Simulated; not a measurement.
**VC₂NH₇ (quartet): relaxing a cheap start**

Aim: relax a generated start of VC₂NH₇ (quartet) and see which bonds hold.

Program: an electronic-structure code, Gaussian basis. Level of theory: UKS PBE0/def2-SVP. These are calculated values, not measurements.

1 further run of the same task is left out (it didn't finish).

### 1 The starting structure

11 atoms, charge 0, spin multiplicity 4.

Atoms are counted from 1 here; the program's logs count them from 0.

Bond lengths: C1–V2 2.079 Å, C1–H5 1.089 Å, C1–H6 1.148 Å, C1–H7 1.133 Å, V2–C3 2.111 Å, V2–N4 1.826 Å, C3–H8 1.126 Å, C3–H9 1.123 Å, C3–H10 1.122 Å, N4–H11 1.018 Å. Angles: V2–C1–H5 114.3°, V2–C1–H6 110.3°, V2–C1–H7 109.9°, H5–C1–H6 107.7°, H5–C1–H7 109.5°, H6–C1–H7 104.7°, C1–V2–C3 108.2°, C1–V2–N4 111.6°, C3–V2–N4 108.5°, V2–C3–H8 112.3°, V2–C3–H9 112.2°, V2–C3–H10 111.6°, H8–C3–H9 106.7°, H8–C3–H10 106.3°, H9–C3–H10 107.3°, V2–N4–H11 121.5°.

The start is a generated structure. Sticks and bond lists go by distance. 

### 2 Relaxation

in.yaml

```yaml
crystal:
  periodic: [false, false, false]
  atoms:
    - {symbol: C, position_ang: [-1.716300, 0.675200, -0.148000]}
    - {symbol: V, position_ang: [0.155100, -0.080400, -0.647500]}
    - {symbol: C, position_ang: [1.369300, -0.029900, 1.079000]}
    - {symbol: N, position_ang: [0.049300, -1.807700, -1.229400]}
    - {symbol: H, position_ang: [-2.244600, 0.097600, 0.608900]}
    - {symbol: H, position_ang: [-1.620400, 1.752700, 0.237700]}
    - {symbol: H, position_ang: [-2.358500, 0.758100, -1.077700]}
    - {symbol: H, position_ang: [2.408300, -0.417700, 0.882900]}
    - {symbol: H, position_ang: [0.945100, -0.649500, 1.913900]}
    - {symbol: H, position_ang: [1.491300, 1.015400, 1.468200]}
    - {symbol: H, position_ang: [0.462900, -2.573100, -0.700600]}
basis:
  gaussian: {orbitals: def2-SVP}
magnetization: {spin_polarized: true, initial_magnetization: 3}
hamiltonian: {xc: pbe0}
relax: {f_tol: 0.01, max_steps: 150}
```

Started as:

```
$ dft run in.yaml --threads 1 --pin off --events-out ev --progress --plain --max-ram 24576MiB --backend cuda --devices 0, --max-vram 18GiB
```

Output (excerpt; [...] marks lines left out):

```text
Functional definition: PBE0
  name "PBE0"
  cite "Adamo & Barone, J. Chem. Phys. 110, 6158 (1999) doi:10.1063/1.478522"
  cite "Perdew, Burke & Ernzerhof, Phys. Rev. Lett. 77, 3865 (1996) doi:10.1103/PhysRevLett.77.3865"
  parent pbe
[...]
1259 factors; integrals over basis functions are off by at most 4.0e-4 eV
[...]
mean field -29346.07348781 eV, -1078.4483091939 hartree, gradient 6.3e-6 eV, S^2 3.780098; 6 other end points of the search recorded, 0 dependent functions left out
[...]
reference -29346.07353772 eV, -1078.4483110283 hartree; 26, 23 occupied and 82, 85 virtual orbitals, 1259 factors
relax step   1: F+E_penalty+E_count = -29346.07348781 eV  Δ(F+E_penalty+E_count) = +0.000e0 eV  max|allowed force component| = 1.614e0 eV/Å  Δτ_max = 0.0000 Å  (210 SCF iters, accepted)
[...]
relax step   4: F+E_penalty+E_count = -29346.47742737 eV  Δ(F+E_penalty+E_count) = -9.457e-2 eV  max|allowed force component| = 5.939e-1 eV/Å  Δτ_max = 0.1999 Å  (92 SCF iters, accepted)
[...]
relax step   7: F+E_penalty+E_count = -29346.65121691 eV  Δ(F+E_penalty+E_count) = -4.011e-2 eV  max|allowed force component| = 4.175e-1 eV/Å  Δτ_max = 0.2000 Å  (71 SCF iters, accepted)
[...]
relax step  10: F+E_penalty+E_count = -29346.67765246 eV  Δ(F+E_penalty+E_count) = -2.154e-3 eV  max|allowed force component| = 1.460e-2 eV/Å  Δτ_max = 0.0458 Å  (81 SCF iters, accepted)
[...]
1259 factors; integrals over basis functions are off by at most 4.7e-4 eV
[...]
mean field -29346.67870501 eV, -1078.4705505158 hartree, gradient 9.8e-7 eV, S^2 3.763091; 7 other end points of the search recorded, 0 dependent functions left out
[...]
reference -29346.67875335 eV, -1078.4705522922 hartree; 26, 23 occupied and 82, 85 virtual orbitals, 1259 factors
Total energy: -29346.67875335 eV, -1078.4705522922 hartree
Atom 0 at    -1.702286     0.646634    -0.046728 Å, force    -0.008546     0.009415    -0.000579 eV/Å
Atom 1 at    -0.024097    -0.504245    -0.116555 Å, force    -0.001624     0.001419    -0.000895 eV/Å
Atom 2 at     1.333323     0.061066     1.291955 Å, force     0.008181     0.006193     0.004838 eV/Å
Atom 3 at     0.231508    -1.864147    -1.294041 Å, force     0.001038     0.000601     0.001737 eV/Å
Atom 4 at    -2.211110     0.557366     0.929953 Å, force     0.005182    -0.000006    -0.008096 eV/Å
Atom 5 at    -1.465086     1.709881    -0.231758 Å, force    -0.001908    -0.009965     0.002285 eV/Å
Atom 6 at    -2.389254     0.294346    -0.838165 Å, force     0.005538     0.000943     0.007001 eV/Å
Atom 7 at     2.217253    -0.595707     1.195035 Å, force    -0.005418    -0.001917     0.002485 eV/Å
Atom 8 at     0.922538    -0.044768     2.312049 Å, force     0.001666    -0.002846    -0.005980 eV/Å
Atom 9 at     1.653349     1.107752     1.141653 Å, force    -0.004211    -0.002379    -0.001427 eV/Å
Atom 10 at     0.375364    -2.627479    -1.955998 Å, force     0.000101    -0.001458    -0.001370 eV/Å
Dipole moment:     0.037680    -0.199622    -0.172865 e Å
```

Run time: 1.9 min. Hardware: 1 × NVIDIA H100 80GB HBM3 with 1 thread of AMD EPYC 7R13 (Zen 3), shared host; peak host memory 2.6 GiB.

The steps of the relaxation: (the energy doesn't fall at every step)

```csv
step,energy from step 1 (eV),largest force component (eV/Å)
1,0.0000,1.6137
2,-0.2354,0.6501
3,-0.3094,1.2743
4,-0.4039,0.5939
5,-0.4790,0.3800
6,-0.5376,0.4145
7,-0.5777,0.4175
8,-0.6020,0.0510
9,-0.5951,0.3206
10,-0.6042,0.0146
11,-0.6040,0.1144
12,-0.6040,0.2085
13,-0.6046,0.0095
14,-0.6052,0.0308
15,-0.6052,0.0100
```

The force was under the threshold of 0.01 eV/Å already at step 13, but the program went on to step 15.

Close pairs (by a distance rule), those that changed most:

```csv
bond,before (Å),after (Å),change (Å)
V2–C3,2.111,2.036,-0.075
C1–H6,1.148,1.105,-0.043
C1–V2,2.079,2.036,-0.043
C1–H7,1.133,1.106,-0.027
C3–H8,1.126,1.105,-0.021
C3–H9,1.123,1.105,-0.018
C3–H10,1.122,1.105,-0.017
C1–H5,1.089,1.105,+0.016
```

Mulliken charges at the end point, from the report:

```csv
atom,value (e)
C1,-0.45
V2,0.79
C3,-0.45
N4,-0.47
H5,0.07
H6,0.07
H7,0.07
H8,0.07
H9,0.07
H10,0.07
H11,0.14
```

At the end: Bond lengths: C1–V2 2.036 Å, C1–H5 1.105 Å, C1–H6 1.105 Å, C1–H7 1.106 Å, V2–C3 2.036 Å, V2–N4 1.817 Å, C3–H8 1.105 Å, C3–H9 1.105 Å, C3–H10 1.105 Å, N4–H11 1.021 Å. Angles: V2–C1–H5 111.4°, V2–C1–H6 111.2°, V2–C1–H7 107.9°, H5–C1–H6 108.9°, H5–C1–H7 108.7°, H6–C1–H7 108.7°, C1–V2–C3 111.6°, C1–V2–N4 124.1°, C3–V2–N4 124.2°, V2–C3–H8 107.9°, V2–C3–H9 111.4°, V2–C3–H10 111.2°, H8–C3–H9 108.7°, H8–C3–H10 108.6°, H9–C3–H10 108.9°, V2–N4–H11 180.0°.

### 3 Results

| quantity | value |
| --- | --- |
| steps | 15 |
| energy gained | 0.605 eV |
| shift from the start (rms) | 0.591 Å |
| total energy | -29346.6788 eV |
| dipole moment | 1.28 D |
| ⟨S²⟩ | 3.763 |

**Reading.** The bonds of the start are those of the end. V2–C3 went from 2.111 to 2.036 Å. No vibrations were run, so this is a stationary point, not a proven minimum, and this spin need not be the ground state's.
